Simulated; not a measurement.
## Molecular dynamics of La5AgS8

Input:

```yaml
crystal:
  lattice:
    - [8.787012, 0.0, 0.0]
    - [0.0, 8.787012, 0.0]
    - [0.0, 0.0, 8.871192]
  atoms:
    - { symbol: La, position: [0.65291817, 0.24869905, 0.12920438] }
    - { symbol: La, position: [0.26284126, 0.09549456, 0.37737043] }
    - { symbol: La, position: [0.89152122, 0.28309902, 0.61981982] }
    - { symbol: La, position: [0.24229881, 0.36103532, 0.85416846] }
    - { symbol: La, position: [0.00789613, 0.49001566, 0.25938959] }
    - { symbol: Ag, position: [-0.02145562, -0.00924408, -0.01303056] }
    - { symbol: S, position: [0.59561424, 0.28787629, 0.82335545] }
    - { symbol: S, position: [0.17184809, 0.42738469, 0.53201722] }
    - { symbol: S, position: [0.30936894, 0.41897832, 0.16743993] }
    - { symbol: S, position: [0.93884446, 0.18276744, 0.32736667] }
    - { symbol: S, position: [0.27401673, 0.04649677, 0.00736031] }
    - { symbol: S, position: [0.45293621, 0.83718025, 0.44204229] }
    - { symbol: S, position: [0.06130917, 0.66776678, 0.97289373] }
    - { symbol: S, position: [0.17079753, 0.05073052, 0.66525954] }
    - { symbol: La, position: [0.0984686, 0.75513236, 0.62628015] }
    - { symbol: La, position: [0.73028556, 0.64109046, 0.8651827] }
    - { symbol: La, position: [0.36254568, 0.73337314, 0.14800248] }
    - { symbol: La, position: [0.75638074, 0.90188554, 0.37449882] }
    - { symbol: La, position: [0.49133437, 0.00026758, 0.74710177] }
    - { symbol: Ag, position: [0.53265818, 0.53374232, 0.52178307] }
    - { symbol: S, position: [0.07715475, 0.8195961, 0.31017984] }
    - { symbol: S, position: [0.66139715, 0.92357161, 0.04085055] }
    - { symbol: S, position: [0.7997942, 0.901132, 0.69568063] }
    - { symbol: S, position: [0.40961037, 0.68562227, 0.81329189] }
    - { symbol: S, position: [0.83054996, 0.57629648, 0.56378593] }
    - { symbol: S, position: [0.94853928, 0.29179321, 0.96219991] }
    - { symbol: S, position: [0.57584954, 0.16559196, 0.45257302] }
    - { symbol: S, position: [0.69988288, 0.59106082, 0.18984135] }
basis:
  ecutwfc: 420.0
kpoints:
  mp_grid: { grid: [1, 1, 1] }
hamiltonian:
  xc: pbe
  dispersion: d3bj
scf:
  occupations: { method: fermi_dirac, width: 0.05 }
  lower_state_search: "off"
md:
  timestep: 3.0
  n_steps: 400
  ensemble: nvt_langevin
  temperature: 1120.0
  initial_velocities: maxwell_boltzmann
  seed: 453160
  friction: 0.005
```

Launched with:

```bash
$ dft run input.yaml --threads 2 --pin off --max-ram 5120MiB --backend cpu --events-out ev --progress --plain --runs-dir out
```

It goes on from the last frame of an earlier run, with new velocities.

Output, in part (step lines):

```
md step     0: t =     0.00 fs  T =  1080.0 K  F+E_penalty+E_count = -92175.10573879 eV  E_kin = 3.908822 eV  (9 SCF iters)
[... lines left out ...]
```

The steps, from the saved trajectory:

```
time (fs)  T (K)  potential energy less start (eV)
      0.0   1080                             0.000
     39.0    924                             0.890
     78.0    917                             1.190
    117.0    796                             1.477
    156.0   1180                             0.723
    195.0   1213                             0.716
    234.0    817                             2.222
    273.0   1276                             1.246
    312.0   1105                             0.971
    351.0   1232                             1.087
    390.0    889                             1.336
    429.0   1185                             0.855
    468.0   1134                             1.555
    507.0   1331                             0.381
    546.0   1026                             0.856
    585.0    795                             1.559
    624.0   1022                             0.328
    663.0    996                             0.620
    702.0   1005                            -0.135
    741.0    700                             1.383
    780.0    995                             1.423
    819.0   1130                             1.113
    858.0    945                             1.856
    897.0   1110                             1.226
    936.0    990                             1.355
    975.0   1238                             1.105
   1014.0   1057                             0.945
   1053.0   1085                             1.005
   1092.0    928                             1.049
   1131.0   1032                             0.741
   1170.0    910                             1.853
```

All steps were run. A run of 1.2 ps of so small a system gives no equilibrium averages. Limits of this set-up: coarse k mesh.

Mean squared displacements from the first frame to the last, about the centre of mass: La 0.17 Å², Ag 0.37 Å², S 0.15 Å².

Last frame:

```xyz
28
Lattice="8.7870 0.0000 0.0000 0.0000 8.7870 0.0000 0.0000 0.0000 8.8712" Properties=species:S:1:pos:R:3
La 5.695 1.574 1.172
La 2.061 0.249 3.232
La 7.766 1.784 5.783
La 2.177 3.122 7.866
La 0.040 3.844 2.116
Ag 0.143 -0.151 0.448
S 5.085 2.369 6.902
S 1.534 3.051 4.983
S 2.884 3.257 1.420
S 8.214 1.168 2.869
S 3.025 0.385 0.206
S 3.634 6.582 3.994
S 0.602 5.233 8.386
S 1.710 0.307 5.850
La 1.071 5.779 5.266
La 6.287 4.983 7.903
La 3.165 6.485 0.906
La 6.273 7.124 3.286
La 4.193 -0.163 6.618
Ag 4.785 3.923 4.486
S 0.777 6.634 2.674
S 5.889 7.594 0.259
S 7.116 7.741 5.987
S 3.504 5.518 7.084
S 7.265 4.375 4.496
S 7.960 2.312 8.625
S 4.921 0.863 3.683
S 5.912 4.516 1.700
```

Run time: 18 min on 2 threads of Intel(R) Xeon(R) Platinum 8488C (Sapphire Rapids), with other jobs on the host, peak memory 0.78 GiB.
